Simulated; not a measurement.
# Alloy of GaN and AlN (2 of 8 Ga sites exchanged), 16 atoms with displaced atoms, part 2 of 2

PAW. Earlier steps stand in the parts before.

### 4 Changed settings: functional revPBE, accuracy high

File in.yaml:

```yaml
accuracy: high
crystal:
  lattice:
    - [8.945674, 0.000000, 0.000000]
    - [0.000000, 4.472837, 0.000000]
    - [0.000000, 0.000000, 4.472837]
  atoms:
    - { symbol: Al, position: [0.006000, 0.003305, 0.003550] }
    - { symbol: Al, position: [0.248195, 0.994038, 0.508959] }
    - { symbol: Ga, position: [0.497174, 0.991000, 0.005072] }
    - { symbol: Ga, position: [0.253200, 0.502201, 0.997176] }
    - { symbol: Ga, position: [0.749008, 0.506523, 0.002775] }
    - { symbol: Ga, position: [0.750928, 0.001762, 0.497309] }
    - { symbol: Ga, position: [0.998341, 0.495568, 0.499041] }
    - { symbol: Ga, position: [0.503663, 0.500181, 0.494312] }
    - { symbol: N, position: [0.126706, 0.250231, 0.247884] }
    - { symbol: N, position: [0.624100, 0.245008, 0.243936] }
    - { symbol: N, position: [0.373482, 0.751583, 0.254943] }
    - { symbol: N, position: [0.873963, 0.749580, 0.248914] }
    - { symbol: N, position: [0.376686, 0.246498, 0.748634] }
    - { symbol: N, position: [0.873545, 0.255364, 0.750167] }
    - { symbol: N, position: [0.125429, 0.754047, 0.750160] }
    - { symbol: N, position: [0.625124, 0.742171, 0.755297] }
  symmetry: { detect: false }
kpoints:
  mp_grid: { grid: [1, 1, 1], shift: [0.25, 0.25, 0.25] }
hamiltonian:
  xc: revpbe
scf:
  occupations: { method: fermi_dirac, width: 0.01 }
  max_iter: 60
output:
  forces: true
  eigenvalues: true
  stress: true
  write_density: true
  write_potential: true
  elf: true
  volumetric_format: npy
```

Run with:

```sh
dft run in.yaml --threads 2 --pin off --max-ram 30400MiB --runs-dir r --events-out ev --progress --plain
```

Log:

```text
Pseudopotentials: kind: paw
Functional definition: revPBE
  parameter kappa = 1.245
  parameter beta = 0.06672455060314922
  exchange = pbe_x(kappa = kappa, mu = beta*pi^2/3)
  correlation = pbe_c(beta = beta)
Crystal: 16 atoms, lattice volume = 178.970 Å³
Basis set: ecut = 420 eV, 3493 PW (Γ), exchange–correlation on 144×72×72 points (8 copies of the dense FFT grid, shifted against one another)
Bands: 78, of which v1, the nominal top of the filled ones, is band 62 counted from 1 (61 counted from 0)
Symmetry: 1 space group operations
k-points: 1
Non-local potential: Al, projectors of the file, l = 0: 2, l = 1: 2, l = 2: 1
Non-local potential: Ga, projectors of the file, l = 0: 2, l = 1: 2, l = 2: 3, l = 3: 1
Non-local potential: N, projectors of the file, l = 0: 2, l = 1: 2, l = 2: 1
PAW form: soft (Blöchl's): semilocal exchange-correlation on the pseudo side does not see the compensation charge
PAW frozen core: Al, regenerated for the run's functional, and the local potential with it (the file was generated under x = pbe(κ = 0.804, μ = 0.2195149727645171), c = pbe(β = 0.06672455060314922))
PAW frozen core: Ga, regenerated for the run's functional, and the local potential with it (the file was generated under x = pbe(κ = 0.804, μ = 0.2195149727645171), c = pbe(β = 0.06672455060314922))
PAW frozen core: N, regenerated for the run's functional, and the local potential with it (the file was generated under x = pbe(κ = 0.804, μ = 0.2195149727645171), c = pbe(β = 0.06672455060314922))
PAW one-centre angular grid: Al, 110 points (default); XC on 64 Gauss nodes
PAW one-centre angular grid: Ga, 590 points (default); XC on 64 Gauss nodes
PAW one-centre angular grid: N, 110 points (default); XC on 64 Gauss nodes
Initial density: superposition of atomic densities (neutral atoms: chi_scale 0, normalization atom), corrected by the library's trained network
Initial wavefunctions: pseudopotential atomic-orbital guess
Functional: x = revpbe(κ = 1.245, μ = 0.2195149727645171), c = pbe(β = 0.06672455060314922)
SCF iter   1: F=—  HF=-26891.671087 eV  |F-HF|=—  |Δ(HF+E_count)|=         —  Δρ=1.34e-2  dr2=1.24e-1  ethr=1.77e-3  ⟨swp⟩=7.0  Hψ=292  notcnv=0  defer=2
preconditioner: auto → Resta (q_TF=auto, 2.566 Å⁻¹)  ε∞=4.6  [insulator: Δε(μ)=4.621 eV  Ē_g=16.225 eV  σ=0.010 eV  W_gap=1.00  n_scr=54 (ndim 8)  ℏωp=30.9 eV  f_vac=0.000  D(μ)=0.00/eV (n_scr^D=0)  ε∞_Penn≈4.6]
SCF iter   2: F=—  HF=-26891.658979 eV  |F-HF|=—  |Δ(HF+E_count)|=   1.21e-2  Δρ=7.24e-3  dr2=3.78e-2  ethr=1.00e-4  ⟨swp⟩=2.0  Hψ=98  notcnv=0  defer=8
SCF iter   3: F=—  HF=-26891.661415 eV  |F-HF|=—  |Δ(HF+E_count)|=   2.44e-3  Δρ=1.58e-3  dr2=3.34e-3  ethr=3.05e-5  ⟨swp⟩=2.0  Hψ=120  notcnv=0  defer=8
SCF iter   4: F=—  HF=-26891.660360 eV  |F-HF|=—  |Δ(HF+E_count)|=   1.06e-3  Δρ=5.55e-4  dr2=4.52e-4  ethr=2.69e-6  ⟨swp⟩=2.0  Hψ=139  notcnv=0  defer=8
SCF iter   5: F=—  HF=-26891.660591 eV  |F-HF|=—  |Δ(HF+E_count)|=   2.31e-4  Δρ=2.50e-4  dr2=9.93e-5  ethr=3.65e-7  ⟨swp⟩=2.0  Hψ=140  notcnv=0  defer=8
SCF iter   6: F=—  HF=-26891.660600 eV  |F-HF|=—  |Δ(HF+E_count)|=   8.66e-6  Δρ=4.98e-5  dr2=3.48e-6  ethr=8.00e-8  ⟨swp⟩=2.0  Hψ=132  notcnv=0  defer=8
SCF iter   7: F=—  HF=-26891.660603 eV  |F-HF|=—  |Δ(HF+E_count)|=   3.23e-6  Δρ=2.39e-5  dr2=9.39e-7  ethr=2.81e-9  ⟨swp⟩=2.0  Hψ=132  notcnv=0  defer=8
iter 8 met the thresholds in force, and the SCF goes on for the forces or the stress (scf.convergence.dr2_threshold)
SCF iter   8: F=-26891.660603 eV  HF=-26891.660603 eV  |F-HF|=2.98e-8  |Δ(HF+E_count)|=   3.09e-7  Δρ=5.37e-6  dr2=4.20e-8  ethr=8.06e-11  ⟨swp⟩=14.0  Hψ=564  notcnv=0
SCF iter   9: F=—  HF=-26891.660603 eV  |F-HF|=—  |Δ(HF+E_count)|=   4.00e-8  Δρ=1.78e-6  dr2=5.69e-9  ethr=3.39e-11  ⟨swp⟩=2.0  Hψ=132  notcnv=0
SCF iter  10: F=—  HF=-26891.660603 eV  |F-HF|=—  |Δ(HF+E_count)|=   2.93e-9  Δρ=1.31e-6  dr2=3.02e-9  ethr=4.58e-12  ⟨swp⟩=2.0  Hψ=132  notcnv=0
SCF iter  11: F=-26891.660603 eV  HF=-26891.660603 eV  |F-HF|=4.00e-11  |Δ(HF+E_count)|=  5.35e-10  Δρ=2.47e-7  dr2=8.66e-11  ethr=1.00e-12  ⟨swp⟩=5.0  Hψ=446  notcnv=0
SCF 1 converged in 11 iterations: F = -26891.660603 eV  dr2 = 8.66e-11
SCF converged after 11 iterations
Free energy (F): -26891.660603 eV
Harris-Foulkes:  -26891.660603 eV  (|F-HF|=4.00e-11)
Internal energy: -26891.660603 eV  (E = F + TS)
E sigma→0 (E₀):  -26891.660603 eV
Fermi energy:    11.303633 eV
--- Per-component energies (eV) ---
  E_band       = -9.948475
  E_kinetic    = 1803.131901
  E_local      = -13630.119342  (includes V_loc(G=0)·N_el)
  E_nonlocal   = 2951.018900
  E_hartree    = 6273.895515
  E_xc         = -978.575676
  E_vxc        = -1021.323072  (∫ρ·V_xc dr)
  E_paw        = -13946.070846  (= ΣΔE_a)
  E_vpaw       = -2660.448024  (= ΣTr[D̂ρ^β])
  E_aug_tail   = 0.000409  (compensation charges beyond the density's cutoff)
  E_ewald      = -9364.265729
  E_core_change = -0.675735  (= ΣΔE_core)
  E_smearing   = -0.000000  (= −TS)
  E_closure    = -0.000000  (closes the sum)
  Σ components = -26891.660603   (vs F -26891.660603, Δ=0.00e0)
--- Forces (eV/Å), atoms counted from 1 ---
  atom   1  Al    -1.16344858    -0.08711443    -0.28085861
  atom   2  Al     0.22636867     0.67716336    -0.59036658
  atom   3  Ga     0.51354583     0.49654878    -0.54799032
  atom   4  Ga     0.00107181    -0.29455156     0.06973634
  atom   5  Ga     0.40711071    -0.71758252    -0.09112698
  atom   6  Ga    -0.03623469    -0.09588771     0.47829681
  atom   7  Ga     0.37512271     0.35681638    -0.01255275
  atom   8  Ga    -0.18948266    -0.39185303     0.40269702
  atom   9  N      0.19449778    -1.07243794     0.30855983
  atom  10  N     -0.03397262     0.04481951     0.23164937
  atom  11  N     -0.68958980     0.29942830     0.76051146
  atom  12  N      0.98112632     0.81286470    -0.45671624
  atom  13  N     -0.73941550    -0.48193165    -0.60666975
  atom  14  N      0.72890739    -1.02470158     0.81023226
  atom  15  N     -0.17320608     0.59614962     0.16569689
  atom  16  N     -0.40242373     0.88226945    -0.64109907
  max |Σ_I F_I| component: 2.24e-5 eV/Å
--- Stress (GPa, compression-positive) ---
        7.888284       0.110365       0.020067
        0.110335       8.610138      -6.163408
        0.020097      -6.163409       8.785531
  P = ⅓ Tr σ = 8.4280 GPa (84.280 kbar)
--- Band table (eV) ---
  k-point 0: bands = ["-6.1706", "-5.8722", "-5.6838", "-5.6479", "-5.4729", "-5.4307", "-5.2852", "-5.2004", "-4.0657", "-4.0478", "-4.0310", "-4.0146", "-4.0014", "-3.9882", "-3.9773", "-3.9674", "-3.9492", "-3.9406", "-3.9278", "-3.9032", "-3.8926", "-3.8806", "-3.8598", "-3.8424", "-3.8307", "-3.8265", "-3.7884", "-3.7501", "-3.7337", "-3.7263", "-3.7106", "-3.6351", "-3.0566", "-2.9346", "-2.6698", "-2.4561", "-2.3434", "-2.2497", "3.0773", "3.1317", "3.4808", "3.6358", "3.8956", "4.1526", "4.7700", "5.3990", "6.0340", "6.1826", "6.2408", "6.3569", "6.4953", "7.0635", "7.1390", "7.1705", "7.2688", "7.5394", "7.5647", "7.7471", "8.3983", "8.4661", "8.5715", "9.0097", "13.5975", "14.1411", "14.3248", "14.3643", "14.4718", "15.0173", "15.4529", "15.4946", "16.9339", "16.9603", "17.0619", "17.2954", "17.6171", "18.0903", "18.3614", "18.7572"]
```

Run time: 3.7 s. Hardware: 2 threads, shared host; peak memory 0.52 GiB.

Against the first run: forces by 0.066 eV/Å rms; pressure +8.52 GPa; frontier spacing 4.59 eV (base 4.48). Total energies of different functionals, charges or dispersion terms don't compare.

### 5 Changed settings: starting moment 4 μB, dispersion rVV10, occupations cold

Changes to in.yaml since step 4:

```diff
@@ -1,2 +1 @@
-accuracy: high
 crystal:
@@ -27,6 +26,10 @@
 hamiltonian:
-  xc: revpbe
+  xc: pbesol
+  dispersion: rvv10
+magnetization:
+  spin_polarized: true
+  initial_magnetization: 4
 scf:
-  occupations: { method: fermi_dirac, width: 0.01 }
-  max_iter: 60
+  occupations: { method: cold, width: 0.01 }
+  max_iter: 50
 output:
@@ -35,5 +38 @@
   stress: true
-  write_density: true
-  write_potential: true
-  elf: true
-  volumetric_format: npy
```

Run with:

```sh
dft run in.yaml --threads 2 --pin off --max-ram 30400MiB --runs-dir r --events-out ev --progress --plain
```

Log:

```text
Error: inconsistent input (hamiltonian.dispersion, hamiltonian.xc): `dispersion: rvv10` has no transferable b for PBE exchange — Sabatini et al. (2013) fitted b=6.3 to rPW86, and the PBE refits of Peng & Perdew (2017) are task-dependent (b=6.6 S22 / b=10.0 layered). Use `xc: {exchange: rpw86, correlation: pbe}` for the original rVV10 or `xc: r2scan` for the r²SCAN+rVV10 pairing
```

The run ended at the input check. The line that matters: «inconsistent input (hamiltonian.dispersion, hamiltonian.xc): `dispersion: rvv10` has no transferable b for PBE exchange — Sabatini et al. (2013) fitted b=6.3 to rPW86 ...»

Look at the input: hamiltonian.dispersion is rvv10. No dispersion parameters exist for this functional, or it already holds a non-local term.

What to do: delete hamiltonian.dispersion.

### 6 Changed settings: cutoff 120 eV, density cutoff ratio 1

Changes to in.yaml since step 5:

```diff
@@ -25,11 +25,8 @@
   mp_grid: { grid: [1, 1, 1], shift: [0.25, 0.25, 0.25] }
+basis: { ecutwfc: 120, ecutrho_ratio: 1 }
 hamiltonian:
   xc: pbesol
-  dispersion: rvv10
-magnetization:
-  spin_polarized: true
-  initial_magnetization: 4
 scf:
-  occupations: { method: cold, width: 0.01 }
-  max_iter: 50
+  occupations: { method: fermi_dirac, width: 0.01 }
+  max_iter: 60
 output:
```

Run with:

```sh
dft run in.yaml --threads 2 --pin off --max-ram 30400MiB --runs-dir r --events-out ev --progress --plain
```

Log:

```text
settings of this run that can trade accuracy for cost: basis.ecutrho_ratio < 4. Do not mix this run's numbers with those of runs without the same settings; the input reference describes each key
Pseudopotentials: kind: paw
Functional definition: PBEsol
  exchange = pbesol_x
  correlation = pbesol_c
Crystal: 16 atoms, lattice volume = 178.970 Å³
Basis set: ecut = 120 eV, 507 PW (Γ), exchange–correlation on 48×24×24 points (8 copies of the dense FFT grid, shifted against one another)
Bands: 78, of which v1, the nominal top of the filled ones, is band 62 counted from 1 (61 counted from 0)
Symmetry: 1 space group operations
k-points: 1
Non-local potential: Al, projectors of the file, l = 0: 2, l = 1: 2, l = 2: 1
Non-local potential: Ga, projectors of the file, l = 0: 2, l = 1: 2, l = 2: 3, l = 3: 1
Non-local potential: N, projectors of the file, l = 0: 2, l = 1: 2, l = 2: 1
PAW form: soft (Blöchl's): semilocal exchange-correlation on the pseudo side does not see the compensation charge
PAW frozen core: Al, regenerated for the run's functional, and the local potential with it (the file was generated under x = pbe(κ = 0.804, μ = 0.2195149727645171), c = pbe(β = 0.06672455060314922))
PAW frozen core: Ga, regenerated for the run's functional, and the local potential with it (the file was generated under x = pbe(κ = 0.804, μ = 0.2195149727645171), c = pbe(β = 0.06672455060314922))
PAW frozen core: N, regenerated for the run's functional, and the local potential with it (the file was generated under x = pbe(κ = 0.804, μ = 0.2195149727645171), c = pbe(β = 0.06672455060314922))
PAW one-centre angular grid: Al, 110 points (default); XC on 64 Gauss nodes
PAW one-centre angular grid: Ga, 590 points (default); XC on 64 Gauss nodes
PAW one-centre angular grid: N, 110 points (default); XC on 64 Gauss nodes
Initial density: superposition of atomic densities (neutral atoms: chi_scale 0, normalization atom), corrected by the library's trained network
Initial wavefunctions: pseudopotential atomic-orbital guess
Functional: x = pbesol(κ = 0.804, μ = 0.12345679012345678), c = pbesol(β = 0.046)
SCF iter   1: F=—  HF=-26613.223003 eV  |F-HF|=—  |Δ(HF+E_count)|=         —  Δρ=3.00e-1  dr2=1.05e2  ethr=1.77e-3  ⟨swp⟩=7.0  Hψ=318  notcnv=0  defer=3
preconditioner: auto → Resta (q_TF=auto, 2.566 Å⁻¹)  ε∞=2.7  [insulator: Δε(μ)=3.736 eV  Ē_g=23.961 eV  σ=0.010 eV  W_gap=1.00  n_scr=54 (ndim 8)  ℏωp=30.9 eV  f_vac=0.323  D(μ)=0.00/eV (n_scr^D=0)  ε∞_Penn≈2.7  vacuum switching on, ρ_ref=4.2e-2 e/Å³]
SCF iter   2: F=—  HF=-26457.632700 eV  |F-HF|=—  |Δ(HF+E_count)|=    1.56e2  Δρ=1.45e-1  dr2=2.11e1  ethr=1.77e-3  ⟨swp⟩=4.0  Hψ=238  notcnv=0  defer=8
SCF iter   3: F=—  HF=-26420.688037 eV  |F-HF|=—  |Δ(HF+E_count)|=    3.69e1  Δρ=1.73e-2  dr2=7.41e-1  ethr=1.77e-3  ⟨swp⟩=5.0  Hψ=181  notcnv=0  defer=2
automatic band count: iteration 3 solves 72 bands in place of 78: the levels show a gap, and the empty bands left out lie too high to hold charge; the band table lists the bands solved (type scf.n_extra_bands for more)
SCF iter   4: F=—  HF=-26420.709099 eV  |F-HF|=—  |Δ(HF+E_count)|=   2.11e-2  Δρ=6.78e-3  dr2=2.31e-1  ethr=5.98e-4  ⟨swp⟩=4.0  Hψ=125  notcnv=0  defer=2
SCF iter   5: F=—  HF=-26420.699336 eV  |F-HF|=—  |Δ(HF+E_count)|=   9.76e-3  Δρ=2.50e-3  dr2=1.40e-2  ethr=1.87e-4  ⟨swp⟩=4.0  Hψ=116  notcnv=0  defer=2
SCF iter   6: F=—  HF=-26420.708338 eV  |F-HF|=—  |Δ(HF+E_count)|=   9.00e-3  Δρ=8.32e-4  dr2=1.45e-3  ethr=1.13e-5  ⟨swp⟩=3.0  Hψ=129  notcnv=0  defer=2
SCF iter   7: F=—  HF=-26420.710876 eV  |F-HF|=—  |Δ(HF+E_count)|=   2.54e-3  Δρ=4.11e-4  dr2=2.68e-4  ethr=1.17e-6  ⟨swp⟩=4.0  Hψ=141  notcnv=0  defer=2
SCF iter   8: F=—  HF=-26420.711550 eV  |F-HF|=—  |Δ(HF+E_count)|=   6.74e-4  Δρ=1.51e-4  dr2=3.76e-5  ethr=2.17e-7  ⟨swp⟩=2.0  Hψ=140  notcnv=0  defer=2
SCF iter   9: F=—  HF=-26420.721087 eV  |F-HF|=—  |Δ(HF+E_count)|=   9.54e-3  Δρ=1.41e-3  dr2=4.22e-3  ethr=3.04e-8  ⟨swp⟩=5.0  Hψ=261  notcnv=0  defer=2
SCF iter  10: F=—  HF=-26420.721086 eV  |F-HF|=—  |Δ(HF+E_count)|=   8.70e-7  Δρ=1.32e-3  dr2=3.71e-3  ethr=3.04e-8  ⟨swp⟩=2.0  Hψ=100  notcnv=0  defer=2
SCF iter  11: F=—  HF=-26420.721658 eV  |F-HF|=—  |Δ(HF+E_count)|=   5.72e-4  Δρ=5.54e-4  dr2=6.73e-4  ethr=3.04e-8  ⟨swp⟩=3.0  Hψ=163  notcnv=0  defer=2
SCF iter  12: F=—  HF=-26420.721520 eV  |F-HF|=—  |Δ(HF+E_count)|=   1.37e-4  Δρ=7.79e-4  dr2=1.28e-3  ethr=3.04e-8  ⟨swp⟩=3.0  Hψ=157  notcnv=0  defer=2
SCF iter  13: F=—  HF=-26420.721768 eV  |F-HF|=—  |Δ(HF+E_count)|=   2.48e-4  Δρ=5.83e-5  dr2=6.31e-6  ethr=3.04e-8  ⟨swp⟩=3.0  Hψ=163  notcnv=0  defer=2
SCF iter  14: F=—  HF=-26420.721768 eV  |F-HF|=—  |Δ(HF+E_count)|=   9.65e-8  Δρ=1.02e-4  dr2=2.11e-5  ethr=5.09e-9  ⟨swp⟩=2.0  Hψ=102  notcnv=0  defer=2  recentre
SCF iter  15: F=—  HF=-26420.721772 eV  |F-HF|=—  |Δ(HF+E_count)|=   3.59e-6  Δρ=4.76e-5  dr2=4.79e-6  ethr=5.09e-9  ⟨swp⟩=2.0  Hψ=102  notcnv=0  defer=2
SCF iter  16: F=—  HF=-26420.721774 eV  |F-HF|=—  |Δ(HF+E_count)|=   1.69e-6  Δρ=9.35e-6  dr2=1.46e-7  ethr=3.86e-9  ⟨swp⟩=2.0  Hψ=102  notcnv=0  defer=2
SCF iter  17: F=-26420.721774 eV  HF=-26420.721774 eV  |F-HF|=7.04e-8  |Δ(HF+E_count)|=   1.06e-7  Δρ=5.33e-6  dr2=3.62e-8  ethr=8.06e-11  ⟨swp⟩=17.0  Hψ=255  notcnv=0
SCF 1 converged in 17 iterations: F = -26420.721774 eV  dr2 = 3.62e-8
SCF converged after 17 iterations
Free energy (F): -26420.721774 eV
Harris-Foulkes:  -26420.721774 eV  (|F-HF|=7.04e-8)
Internal energy: -26420.721774 eV  (E = F + TS)
E sigma→0 (E₀):  -26420.721774 eV
Fermi energy:    11.350199 eV
--- Per-component energies (eV) ---
  E_band       = -1990.218209
  E_kinetic    = 2289.036629
  E_local      = -11444.387876  (includes V_loc(G=0)·N_el)
  E_nonlocal   = 3077.943414
  E_hartree    = 4827.746479
  E_xc         = -1080.179595
  E_vxc        = -1160.888923  (∫ρ·V_xc dr)
  E_paw        = -13765.609763  (= ΣΔE_a)
  E_vpaw       = -3440.968370  (= ΣTr[D̂ρ^β])
  E_aug_tail   = -966.446269  (compensation charges beyond the density's cutoff)
  E_ewald      = -9364.265729
  E_core_change = 5.440936  (= ΣΔE_core)
  E_smearing   = -0.000000  (= −TS)
  E_closure    = -0.000000  (closes the sum)
  Σ components = -26420.721774   (vs F -26420.721774, Δ=0.00e0)
--- Forces (eV/Å), atoms counted from 1 ---
  atom   1  Al    -1.74516817     0.10896081    -0.10638512
  atom   2  Al     0.36367442     0.76471550    -0.38925584
  atom   3  Ga   -24.56800808     2.71995786    -2.95881955
  atom   4  Ga   -29.58591573    -1.28806290     0.06410591
  atom   5  Ga    29.75689422    -3.80611052    -4.28242586
  atom   6  Ga    25.89964937     1.86993080     4.53942379
  atom   7  Ga    30.09516252     3.39969503    -1.78301450
  atom   8  Ga   -32.87625809    -3.35432435     4.94691494
  atom   9  N      0.19798330    -1.45021316     0.31563092
  atom  10  N      0.38812405    -0.42688205     0.35813299
  atom  11  N      1.62551541     0.48585764     0.14187518
  atom  12  N     -0.52567308     1.09108509    -0.59372260
  atom  13  N      0.96404268    -0.74671005    -0.31373971
  atom  14  N     -0.49873018    -1.42472690     0.51111125
  atom  15  N      0.21200718     0.91733855     0.08415471
  atom  16  N      0.29252147     1.06632730    -0.54526989
  max |Σ_I F_I| component: 7.32e-2 eV/Å
--- Stress (GPa, compression-positive) ---
      483.361648       4.127594       0.537996
        4.127591     506.609598       0.647691
        0.537999       0.647694     505.008537
  P = ⅓ Tr σ = 498.3266 GPa (4983.266 kbar)
--- Band table (eV) ---
  k-point 0: bands = ["-39.9904", "-39.7423", "-39.0980", "-38.8980", "-38.7301", "-38.5269", "-38.1560", "-37.8833", "-37.5153", "-37.3686", "-37.1895", "-36.8368", "-36.5683", "-36.3723", "-35.9938", "-35.8749", "-35.7470", "-35.4426", "-35.2332", "-35.1801", "-35.0610", "-34.9000", "-34.7568", "-34.6739", "-34.4799", "-34.3212", "-34.1497", "-34.0657", "-33.9641", "-33.3977", "-7.0587", "-6.7831", "-6.3991", "-6.3039", "-6.1608", "-6.0511", "-6.0324", "-5.9757", "3.5282", "3.5883", "3.7911", "3.9676", "4.1258", "4.2090", "4.7283", "5.1804", "5.7762", "5.8634", "6.1201", "6.2097", "6.2663", "6.5170", "6.6112", "6.7013", "6.8885", "7.0399", "7.1965", "7.4852", "8.2104", "8.3838", "8.4180", "8.9667", "13.7337", "14.1941", "14.3357", "14.4459", "14.5228", "15.0272", "15.6356", "15.7210", "17.6681", "17.8014"]
settings of this run that can trade accuracy for cost: basis.ecutrho_ratio < 4. Do not mix this run's numbers with those of runs without the same settings; the input reference describes each key
```

It took 1.5 s on 2 threads, shared host; peak memory 0.38 GiB.

Compared with the base run, energy +7977.4 meV/atom; forces by 10.318 eV/Å rms; pressure +498.42 GPa; frontier spacing 4.77 eV (base 4.48). These settings are too loose to trust, converged or not.

### 7 What came out

What follows sums up all 2 parts.

| settings | status | cycles | time | energy from base (meV/atom) | forces from base (eV/Å rms) | filled to empty level on the mesh (eV) |
| --- | --- | --- | --- | --- | --- | --- |
| base | converged | 8 | 2.9 s (2 CPU threads) | 0 | 0 | 4.48 |
| occupations tetrahedron, starting moment 4 μB | converged | 15 | 4.8 s (2 CPU threads) | 0.0 | 0.000 | 4.48 |
| functional revPBE, accuracy high | converged | 11 | 3.7 s (2 CPU threads) | - | 0.066 | 4.59 |
| starting moment 4 μB, dispersion rVV10, occupations cold | refused | - | 0.1 s (2 CPU threads) | - | - | - |
| cutoff 120 eV, density cutoff ratio 1 | converged, settings too loose | 17 | 1.5 s (2 CPU threads) | +7977.4 | 10.318 | 4.77 |

Among these variants the forces move most with cutoff 120 eV, density cutoff ratio 1 (10.318 eV/Å rms) and least with occupations tetrahedron, starting moment 4 μB (0.000). The base mesh is coarse for so small a cell, so pressure, spacing and their changes aren't converged values of the solid. 1 of 4 variants gave no result: starting moment 4 μB, dispersion rVV10, occupations cold (refused).
